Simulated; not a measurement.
# Cu: vibrations against volume

Aim: for Cu, follow the modes with volume.

Computed with an electronic-structure code (DFT LDA, scalar-relativistic, plane waves, PAW, unless a step's input says otherwise).

4 further runs of the same task are left out: 4 set aside as unsound or not needed.

## (1) Starting point

The structure is tetragonal, space group I4/mmm (No. 139). Conventional cell: a = 2.856 Å, b = 2.856 Å, c = 2.683 Å, α = 90.00°, β = 90.00°, γ = 90.00°. Cu (site symmetry 4/mmm) is surrounded by 10 Cu at 2.42 to 2.68 Å.

As a file:

```
CELL_PARAMETERS angstrom
-1.42783 1.42783 1.34131
1.42783 -1.42783 1.34131
1.42783 1.42783 -1.34131
ATOMIC_POSITIONS crystal
Cu 0.00000 0.00000 0.00000
```

It goes back to an entry of the Materials Project, which need not be the stable form.

This cell was relaxed beforehand with the same method: volume 10.94 Å³/atom, gap on the mesh none (metal).

## (2) Phonons at rest

The input, input.yaml:

```yaml
crystal:
  lattice:
    - [-1.427834344, 1.427834344, 1.3413077449]
    - [1.427834344, -1.427834344, 1.3413077449]
    - [1.427834344, 1.427834344, -1.3413077449]
  atoms:
    - { symbol: Cu, position: [0.0, 0.0, 0.0] }
basis:
  ecutwfc: 420
kpoints:
  mp_grid: { grid: [24, 24, 24] }
hamiltonian:
  xc: lda
scf:
  occupations: { method: fermi_dirac, width: 0.15 }
output:
  eigenvalues: true
phonons:
  method: dfpt
  eigenvectors: true
  qmesh: [2, 2, 2]
  temperatures: { t_max: 1000, t_step: 100 }
  qpath:
    path:
      - [[0.0, 0.0, 0.0], [0.0, 0.0, 0.5], [-0.5, 0.5, 0.5], [0.0, 0.0, 0.0], [0.47061814, 0.47061814, -0.47061814]]
      - [[-0.47061814, 0.52938186, 0.47061814], [-0.5, 0.5, 0.5]]
      - [[0.0, 0.0, 0.5], [0.25, 0.25, 0.25], [0.0, 0.5, 0.0], [0.0, 0.0, 0.0]]
    npoints: 8
```

Command:

```sh
> dft run input.yaml --threads 1 --pin off --max-ram 3072MiB --backend cpu --events-out ev --progress --plain --runs-dir out
```

The log of the run, cut to the lines that bear on the results:

```text
Warning: RAYON_NUM_THREADS=1 ignored (pool sized by the plan → 1); use --threads N
[...]
Pseudopotentials: kind: paw
Pseudopotential: Cu, paw, valence charge 19, recommended cutoff 420 eV (normal), Cu.paw
Functional definition: SPW92
[...]
Crystal: 1 atoms, lattice volume = 10.938 Å³
Basis set: ecut = 420 eV, 209 PW (Γ), exchange–correlation on 36×36×36 points (8 copies of the dense FFT grid, shifted against one another)
Bands: 14, of which v1, the nominal top of the filled ones, is band 10 counted from 1 (9 counted from 0)
Symmetry: 16 space group operations
k-points: 1063 of 13824
[...]
SCF iter   1: F=—  HF=-6555.699966 eV  |F-HF|=—  |Δ(HF+E_count)|=         —  Δρ=2.45e-2  dr2=2.91e-2  ethr=1.77e-3  ⟨swp⟩=5.0  Hψ=74541  notcnv=0
[...]
WARN: eigensolver did not converge in 3 slots of this pass, the one above among them; of largest residual over every band (k=852): 1 band(s) unlocked (lowest unlocked band 13, counted from 0; max residual 1.65e-3 eV among the unlocked bands, 1.65e-3 eV over every band); of lowest unlocked [...]
  q = [0.0000, -0.5000, 0.0000] (star 4, 3 solved perturbations on 3614 of 13824 k-point pairs; hermiticity 8.87e-7, symmetrization 4.44e-13): 48.97 184.72 273.17
  q = [-0.5000, -0.5000, -0.5000] (star 1, 2 solved perturbations in 3026 linear systems a pass and spin channel, the states on 1963 of 13824 k-point pairs; hermiticity 1.99e-13, symmetrization 5.84e-13): 246.32 261.56 261.56
  sum rule: each row above includes the acoustic sum rule's correction from the zone centre's row sums; it moved no ω² by more than (0.99 cm⁻¹)²
  mesh force constants: q→R imaginary residual 0.00e0; ASR residual 2.284e-4 → 0.000e0 eV/Å²; symmetrization residual 2.220e-15 eV/Å²
  interpolated dispersion: 67 rows × 3 modes
  density of states and harmonic sums: on the 32×32×30 q-mesh, interpolated from the force constants of a 2×2×2 supercell (no non-analytic term)
  largest difference from the sums on the solved wave vectors: F 8.22e-2 eV, S 1.34e-4 and C_V 5.16e-5 eV/K
[...]
```

Run time: 4.1 min. Hardware: 1 thread of Intel Xeon Platinum 8488C (Sapphire Rapids), shared host; peak memory 1.8 GiB.

Frequencies at the path's corners, from the force constants of the 2×2×2 mesh (cm⁻¹):

```
point  frequencies
    X  55i 174 274
    M  246 262 262
    Z  246 260 260
   Z0  246 260 260
    P  190 190 203
    N   49 185 273
```

Phonon density of states in bins of 10 cm⁻¹:

bin centre (cm⁻¹), share of modes (%) and a bar:
```
      -50        0.1 
      -40        0.2 
      -30        0.2 
      -20        0.1 
      -10        0.1 
        0        0.2 
       10        0.2 
       20        0.3 #
       30        0.6 ##
       40        1.0 ###
       50        1.6 #####
       60        2.1 #######
       70        2.4 ########
       80        2.8 #########
       90        3.2 ##########
      100        3.6 ############
      110        4.0 #############
      120        3.6 ############
      130        3.2 ###########
      140        3.2 ###########
      150        3.3 ###########
      160        3.7 ############
      170        4.4 ###############
      180        5.6 ###################
      190        6.0 ####################
      200        4.8 ################
      210        4.4 ###############
      220        4.3 ##############
      230        4.6 ###############
      240        5.9 ####################
      250        8.9 ##############################
      260        8.7 #############################
      270        2.7 #########
```

With imaginary modes the harmonic sums leave part of the spectrum out, so they are not quoted.

## (3) The cell at 0.98 of its volume

The input, input.yaml:

```yaml
crystal:
  lattice:
    - [-1.4182512744, 1.4182512744, 1.3323054082]
    - [1.4182512744, -1.4182512744, 1.3323054082]
    - [1.4182512744, 1.4182512744, -1.3323054082]
  atoms:
    - { symbol: Cu, position: [0.0, 0.0, 0.0] }
basis:
  ecutwfc: 420
kpoints:
  mp_grid: { grid: [24, 24, 24] }
hamiltonian:
  xc: lda
scf:
  occupations: { method: fermi_dirac, width: 0.15 }
output:
  forces: true
  stress: true
  eigenvalues: true
relax:
  adjacent_minimum: "off"
  f_tol: 0.001
  max_steps: 60
  cell: { stress_tol: 0.01, fix: [volume] }
```

Command:

```sh
> dft run input.yaml --threads 1 --pin off --max-ram 3072MiB --backend cpu --events-out ev --progress --plain --runs-dir out
```

The log of the run:

```text
Warning: RAYON_NUM_THREADS=1 ignored (pool sized by the plan → 1); use --threads N
Engine: dft, x86_64-unknown-linux-gnu
Pseudopotentials: kind: paw
Pseudopotential: Cu, paw, valence charge 19, recommended cutoff 420 eV (normal), Cu.paw
Functional definition: SPW92
  exchange = slater_x
  correlation = pw_c
Crystal: 1 atoms, lattice volume = 10.719 Å³
Basis set: ecut = 420 eV, 201 PW (Γ)
Bands: 14, of which v1, the nominal top of the filled ones, is band 10 counted from 1 (9 counted from 0)
Symmetry: 16 space group operations
Space group: I4/mmm (ITA 139), of the structure as read, at distance tolerance 2.2e-5 Å
k-points: 1063 of 13824
Non-local potential: Cu, projectors of the file, l = 0: 3, l = 1: 2, l = 2: 3, l = 3: 1
PAW form: soft (Blöchl's): semilocal exchange-correlation on the pseudo side does not see the compensation charge
PAW frozen core: Cu, regenerated for the run's functional, and the local potential with it (the file was generated under x = pbe(κ = 0.804, μ = 0.2195149727645171), c = pbe(β = 0.06672455060314922))
PAW one-centre angular grid: Cu, 590 points (default); XC on 64 Gauss nodes
Initial density: superposition of atomic densities (neutral atoms: chi_scale 0, normalization atom), corrected by the library's trained network
Initial wavefunctions: pseudopotential atomic-orbital guess
Functional: x = slater, c = lda
SCF iter   1: F=—  HF=-6555.697269 eV  |F-HF|=—  |Δ(HF+E_count)|=         —  Δρ=2.45e-2  dr2=2.83e-2  ethr=1.77e-3  ⟨swp⟩=5.0  Hψ=74874  notcnv=0
preconditioner: auto → none  [metal: Δε(μ)=0.014 eV  Ē_g=18.315 eV  σ=0.150 eV  W_gap=0.02  n_scr=0 (ndim 8)  ℏωp=37.6 eV  f_vac=0.000  D(μ)=0.31/eV (n_scr^D=0)]
SCF iter   2: F=—  HF=-6555.689752 eV  |F-HF|=—  |Δ(HF+E_count)|=   7.52e-3  Δρ=2.10e-3  dr2=3.60e-4  ethr=1.49e-4  ⟨swp⟩=2.8  Hψ=32603  notcnv=0  defer=68
SCF iter   3: F=—  HF=-6555.689684 eV  |F-HF|=—  |Δ(HF+E_count)|=   6.74e-5  Δρ=1.58e-3  dr2=6.98e-5  ethr=1.89e-6  ⟨swp⟩=2.1  Hψ=21092  notcnv=0  defer=68
SCF iter   4: F=—  HF=-6555.689726 eV  |F-HF|=—  |Δ(HF+E_count)|=   4.13e-5  Δρ=2.95e-5  dr2=6.31e-8  ethr=3.67e-7  ⟨swp⟩=1.0  Hψ=14850  notcnv=0  defer=68
iter 5 did not close the SCF: its close was put off for the readings that it lacked (scf_convergence_deferred on its scf_iter line)
SCF iter   5: F=-6555.689726 eV  HF=-6555.689726 eV  |F-HF|=1.43e-10  |Δ(HF+E_count)|=   6.91e-8  Δρ=3.53e-6  dr2=2.29e-10  ethr=3.32e-10  ⟨swp⟩=2.2  Hψ=25753  notcnv=0  defer=68
SCF iter   6: F=-6555.689726 eV  HF=-6555.689726 eV  |F-HF|=2.55e-11  |Δ(HF+E_count)|=  1.41e-10  Δρ=1.65e-7  dr2=4.71e-13  ethr=1.21e-12  ⟨swp⟩=1.8  Hψ=47201  notcnv=0
SCF 1 converged in 6 iterations: F = -6555.689726 eV  dr2 = 4.71e-13
relax step   1: F+E_penalty+E_count = -6555.68972587 eV  Δ(F+E_penalty+E_count) = +0.000e0 eV  max|allowed force component| = 0.000e0 eV/Å  Δτ_max = 0.0000 Å  P = +3.947 GPa  Ω = 10.719 Å³  fix = [volume]  reactions: volume +3.947 GPa  (6 SCF iters, dr2 threshold 1.00e-7 eV, accepted)
Initial density: handed on by an earlier stage of this run
Initial wavefunctions: those handed on with the density
iter 1 solved again at ethr=1.24e-10 eV; its pass at ethr=3.10e-3 eV (dr2=2.36e-8 eV) is discarded
SCF iter   1: F=—  HF=-6555.689727 eV  |F-HF|=—  |Δ(HF+E_count)|=         —  Δρ=1.75e-5  dr2=9.21e-9  ethr=1.24e-10  ⟨swp⟩=3.1  Hψ=100299  notcnv=0
preconditioner: auto → none  [metal: Δε(μ)=0.028 eV  Ē_g=18.420 eV  σ=0.150 eV  W_gap=0.05  n_scr=0 (ndim 8)  ℏωp=37.6 eV  f_vac=0.000  D(μ)=0.31/eV (n_scr^D=0)]
SCF iter   2: F=-6555.689727 eV  HF=-6555.689727 eV  |F-HF|=7.80e-10  |Δ(HF+E_count)|=   3.32e-9  Δρ=7.79e-6  dr2=1.89e-9  ethr=4.85e-11  ⟨swp⟩=4.0  Hψ=46148  notcnv=0
SCF 2 converged in 2 iterations: F = -6555.689727 eV  dr2 = 1.89e-9
relax step   2: F+E_penalty+E_count = -6555.68972689 eV  Δ(F+E_penalty+E_count) = -1.024e-6 eV  max|allowed force component| = 0.000e0 eV/Å  Δτ_max = 0.0000 Å  P = +3.946 GPa  Ω = 10.719 Å³  energy of the carried Pulay correction = +2.451e-8 eV  fix = [volume]  reactions: volume +3.946 GPa  (2 SCF iters, dr2 threshold 1.02e-8 eV, accepted)
iter 1 solved again at ethr=5.60e-8 eV; its pass at ethr=3.10e-3 eV (dr2=1.06e-5 eV) is discarded
SCF iter   1: F=—  HF=-6555.689739 eV  |F-HF|=—  |Δ(HF+E_count)|=         —  Δρ=3.76e-4  dr2=4.28e-6  ethr=5.60e-8  ⟨swp⟩=3.1  Hψ=101041  notcnv=0
preconditioner: auto → none  [metal: Δε(μ)=0.041 eV  Ē_g=18.421 eV  σ=0.150 eV  W_gap=0.07  n_scr=0 (ndim 8)  ℏωp=37.6 eV  f_vac=0.000  D(μ)=0.31/eV (n_scr^D=0)]
SCF iter   2: F=—  HF=-6555.689738 eV  |F-HF|=—  |Δ(HF+E_count)|=   1.19e-6  Δρ=1.65e-4  dr2=8.44e-7  ethr=2.25e-8  ⟨swp⟩=1.0  Hψ=14882  notcnv=0
SCF iter   3: F=-6555.689738 eV  HF=-6555.689738 eV  |F-HF|=7.46e-9  |Δ(HF+E_count)|=   2.76e-7  Δρ=1.25e-5  dr2=8.30e-9  ethr=4.88e-11  ⟨swp⟩=4.1  Hψ=64824  notcnv=0
SCF 3 converged in 3 iterations: F = -6555.689738 eV  dr2 = 8.30e-9
relax step   3: F+E_penalty+E_count = -6555.68973771 eV  Δ(F+E_penalty+E_count) = -1.082e-5 eV  max|allowed force component| = 0.000e0 eV/Å  Δτ_max = 0.0000 Å  P = +3.930 GPa  Ω = 10.719 Å³  energy of the carried Pulay correction = +5.424e-7 eV  fix = [volume]  reactions: volume +3.930 GPa  (3 SCF iters, dr2 threshold 9.28e-9 eV, accepted)
Initial wavefunctions: pseudopotential atomic-orbital guess (no wavefunctions were taken with the density)
iter 1 solved again at ethr=2.42e-9 eV; its pass at ethr=3.10e-3 eV (dr2=4.60e-7 eV) is discarded
SCF iter   1: F=—  HF=-6555.689739 eV  |F-HF|=—  |Δ(HF+E_count)|=         —  Δρ=1.30e-5  dr2=8.75e-9  ethr=2.42e-9  ⟨swp⟩=3.4  Hψ=123666  notcnv=0
SCF iter   2: F=—  HF=-6555.689739 eV  |F-HF|=—  |Δ(HF+E_count)|=   4.13e-8  Δρ=1.48e-5  dr2=1.22e-8  ethr=4.61e-11  ⟨swp⟩=2.1  Hψ=24399  notcnv=0
SCF iter   3: F=—  HF=-6555.689739 eV  |F-HF|=—  |Δ(HF+E_count)|=   2.93e-9  Δρ=3.56e-6  dr2=5.70e-10  ethr=4.61e-11  ⟨swp⟩=2.0  Hψ=20582  notcnv=0
SCF iter   4: F=—  HF=-6555.689739 eV  |F-HF|=—  |Δ(HF+E_count)|=  3.24e-10  Δρ=5.58e-7  dr2=1.35e-11  ethr=3.00e-12  ⟨swp⟩=2.4  Hψ=20726  notcnv=0
SCF iter   5: F=-6555.689739 eV  HF=-6555.689739 eV  |F-HF|=9.09e-13  |Δ(HF+E_count)|=  6.37e-12  Δρ=5.51e-8  dr2=1.39e-13  ethr=1.00e-12  ⟨swp⟩=3.9  Hψ=64860  notcnv=0
SCF 4 converged in 5 iterations: F = -6555.689739 eV  dr2 = 1.39e-13
relax step   4: F+E_penalty+E_count = -6555.68973875 eV  Δ(F+E_penalty+E_count) = -1.036e-6 eV  max|allowed force component| = 0.000e0 eV/Å  Δτ_max = 0.0000 Å  P = +3.929 GPa  Ω = 10.719 Å³  fix = [volume]  reactions: volume +3.929 GPa  stress off target by 4.98e-3 GPa on what of the cell is left free  SCF on the basis re-selected at this cell (its energy is not comparable with the rows above)  (5 SCF iters)
basis re-selected at this cell: Δ(F+E_penalty+E_count) = -1.036e-6 eV, ΔP = -0.000 GPa vs the last step (what re-selecting the basis moved, of the pressure what is left beyond the Pulay correction that the steps carried, after the strain that the cell walked since its last selection, with what the two solves' SCF thresholds leave and, on support functions, any second-order correction that the steps lacked; it is no measure of the basis error at this ecutwfc). This SCF's stress stands 4.98e-3 GPa from its target on what of the cell is left free (relax.cell.stress_tol is 1.00e-2 GPa) and its largest allowed force component is 0.00e0 eV/Å (relax.f_tol is 1.00e-3 eV/Å): within both
SCF converged after 5 iterations
Free energy (F): -6555.689739 eV
Harris-Foulkes:  -6555.689739 eV  (|F-HF|=9.09e-13)
Internal energy: -6555.667277 eV  (E = F + TS)
E sigma→0 (E₀):  -6555.678508 eV
Entropy (-TS):   -0.022462 eV (-22.462 meV/atom)
Fermi energy:    18.532962 eV
--- Per-component energies (eV) ---
  E_band       = -327.792042
  E_kinetic    = 301.832041
  E_local      = -3872.761749  (includes V_loc(G=0)·N_el)
  E_nonlocal   = 393.440300
  E_hartree    = 1708.356245
  E_xc         = -90.061672
  E_vxc        = -116.819624  (∫ρ·V_xc dr)
  E_paw        = -1592.281754  (= ΣΔE_a)
  E_vpaw       = -450.195802  (= ΣTr[D̂ρ^β])
  E_aug_tail   = 0.000271  (compensation charges beyond the density's cutoff)
  E_ewald      = -3404.640620
  E_core_change = 0.449660  (= ΣΔE_core)
  E_smearing   = -0.022462  (= −TS)
  E_closure    = 0.000000  (closes the sum)
  Σ components = -6555.689739   (vs F -6555.689739, Δ=0.00e0)
--- Forces (eV/Å), atoms counted from 1 ---
  atom   1  Cu     0.00000000     0.00000000    -0.00000000
  max |Σ_I F_I| component: 1.97e-31 eV/Å
--- Stress (GPa, compression-positive) ---
        3.926916       0.000000       0.000000
        0.000000       3.926916      -0.000000
       -0.000000      -0.000000       3.934391
  P = ⅓ Tr σ = 3.9294 GPa (39.294 kbar)
--- Band table (eV; the first three rows and the last of 1063) ---
  k-point 0: bands = ["-93.4833", "-51.2097", "-51.2039", "-51.2039", "8.3361", "14.8971", "15.1667", "15.1667", "16.1068", "16.3960", "44.0006", "44.0006", "45.6077", "48.3151"]
  k-point 1: bands = ["-93.4829", "-51.2106", "-51.2068", "-51.2039", "8.4055", "14.8989", "15.1540", "15.1955", "16.0916", "16.3940", "43.0407", "43.9927", "45.4428", "47.4448"]
  k-point 2: bands = ["-93.4817", "-51.2152", "-51.2132", "-51.2036", "8.6122", "14.9026", "15.1172", "15.2806", "16.0501", "16.3883", "41.0605", "43.8591", "45.0374", "46.5316"]
  k-point 1062: bands = ["-93.4393", "-51.3336", "-51.3336", "-51.3206", "13.2461", "13.3072", "16.9055", "16.9055", "16.9724", "26.2965", "26.2965", "28.6247", "32.4110", "33.1727"]
--- Relaxed structure (3 steps of the walk, 3 accepted, 1 SCFs on fresh bases) ---
  F+E_penalty+E_count = -6555.68973875 eV   max|allowed force component| = 0.000e0 eV/Å   (the final SCF, on the basis selected at the relaxed cell)
  cell:  # Å, volume = 10.7194 Å³
    - [-1.4157490046788708, 1.4157490046788708, 1.3370191443600519]
    - [1.4157490046788708, -1.4157490046788708, 1.3370191443600519]
    - [1.4157490046788708, 1.4157490046788708, -1.3370191443600519]
  atoms:
    - { symbol: Cu, position: [0.0, 0.0, 0.0] }
```

Run time: 26 s. Hardware: 1 thread of Intel Xeon Platinum 8488C (Sapphire Rapids), shared host; peak memory 0.54 GiB.

The steps of the relaxation:

```csv
step,E - E(step 1) (eV/cell),largest force component (eV/Å),pressure (GPa),volume (Å³)
1,0.0000,0.0000,3.95,10.72
2,0.0000,0.0000,3.95,10.72
3,0.0000,0.0000,3.93,10.72
4,0.0000,0.0000,3.93,10.72
```

Step 1 is the start. Step 4 repeats the geometry before it on a plane-wave basis chosen anew for that cell, so its energy need not be comparable with the rows above.

Lengths and angles in the start's conventional setting:

|  | before | after | change |
| --- | --- | --- | --- |
| a (Å) | 2.837 | 2.831 | -0.2 % |
| b (Å) | 2.837 | 2.831 | -0.2 % |
| c (Å) | 2.665 | 2.674 | +0.4 % |
| volume (Å³/atom) | 10.72 | 10.72 | 0.0 % |
| shortest distance (Å) | 2.408 | 2.408 | 0.0 % |
| space group (0.01 Å) | I4/mmm | I4/mmm | same |

Forces and stress were held to the start's 16 operations: a distortion of lower symmetry was not tested.

## (4) Phonons at 0.98 V

The input, input.yaml:

```yaml
crystal:
  lattice:
    - [-1.4157490047, 1.4157490047, 1.3370191444]
    - [1.4157490047, -1.4157490047, 1.3370191444]
    - [1.4157490047, 1.4157490047, -1.3370191444]
  atoms:
    - { symbol: Cu, position: [0.0, 0.0, 0.0] }
basis:
  ecutwfc: 420
kpoints:
  mp_grid: { grid: [24, 24, 24] }
hamiltonian:
  xc: lda
scf:
  occupations: { method: fermi_dirac, width: 0.15 }
output:
  eigenvalues: true
phonons:
  method: dfpt
  eigenvectors: true
  qmesh: [2, 2, 2]
  temperatures: { t_max: 1000, t_step: 100 }
  qpath:
    path:
      - [[0.0, 0.0, 0.0], [0.0, 0.0, 0.5], [-0.5, 0.5, 0.5], [0.0, 0.0, 0.0], [0.4729681, 0.4729681, -0.4729681]]
      - [[-0.4729681, 0.5270319, 0.4729681], [-0.5, 0.5, 0.5]]
      - [[0.0, 0.0, 0.5], [0.25, 0.25, 0.25], [0.0, 0.5, 0.0], [0.0, 0.0, 0.0]]
    npoints: 8
```

Command:

```sh
> dft run input.yaml --threads 1 --pin off --max-ram 3072MiB --backend cpu --events-out ev --progress --plain --runs-dir out
```

The log of the run, cut to the lines that bear on the results:

```text
Warning: RAYON_NUM_THREADS=1 ignored (pool sized by the plan → 1); use --threads N
[...]
Pseudopotentials: kind: paw
Pseudopotential: Cu, paw, valence charge 19, recommended cutoff 420 eV (normal), Cu.paw
Functional definition: SPW92
[...]
Crystal: 1 atoms, lattice volume = 10.719 Å³
Basis set: ecut = 420 eV, 201 PW (Γ), exchange–correlation on 36×36×36 points (8 copies of the dense FFT grid, shifted against one another)
Bands: 14, of which v1, the nominal top of the filled ones, is band 10 counted from 1 (9 counted from 0)
Symmetry: 16 space group operations
k-points: 1063 of 13824
[...]
WARN: eigensolver did not converge in 3 slots of this pass, the one above among them; of largest residual over every band (k=922): 1 band(s) unlocked (lowest unlocked band 13, counted from 0; max residual 2.20e-4 eV among the unlocked bands, 2.20e-4 eV over every band); of lowest unlocked [...]
  sum rule: each row above includes the acoustic sum rule's correction from the zone centre's row sums; it moved no ω² by more than (1.00 cm⁻¹)²
  mesh force constants: q→R imaginary residual 0.00e0; ASR residual 2.358e-4 → 0.000e0 eV/Å²; symmetrization residual 2.220e-15 eV/Å²
  interpolated dispersion: 67 rows × 3 modes
  density of states and harmonic sums: on the 32×32×30 q-mesh, interpolated from the force constants of a 2×2×2 supercell (no non-analytic term)
  largest difference from the sums on the solved wave vectors: F 7.88e-2 eV, S 1.31e-4 and C_V 5.18e-5 eV/K
[...]
```

Wall time 4.1 min (1 thread of Intel Xeon Platinum 8488C (Sapphire Rapids), shared host); peak memory 1.8 GiB.

Frequencies at the path's corners, from the force constants of the 2×2×2 mesh (cm⁻¹):

```
point  frequencies
    X  54i 181 287
    M  257 272 272
    Z  257 271 271
   Z0  257 271 271
    P  199 199 211
    N   49 192 286
```

Phonon density of states in bins of 10 cm⁻¹:

(bin centre (cm⁻¹), share of modes (%)): (-50, 0.1), (-40, 0.2), (-30, 0.2), (-20, 0.1), (-10, 0.1), (0, 0.1), (10, 0.2), (20, 0.3), (30, 0.6), (40, 0.9), (50, 1.5), (60, 1.9), (70, 2.2), (80, 2.6), (90, 2.9), (100, 3.3), (110, 3.7), (120, 3.8), (130, 3.2), (140, 3.1), (150, 3.1), (160, 3.3), (170, 3.7), (180, 4.5), (190, 5.7), (200, 5.3), (210, 4.5), (220, 4.1), (230, 4.1), (240, 4.3), (250, 5.3), (260, 8.1), (270, 9.1), (280, 3.8), (290, 0.1)

With imaginary modes the harmonic sums leave part of the spectrum out, so they are not quoted.

(Part 1 of 2 ends here.)
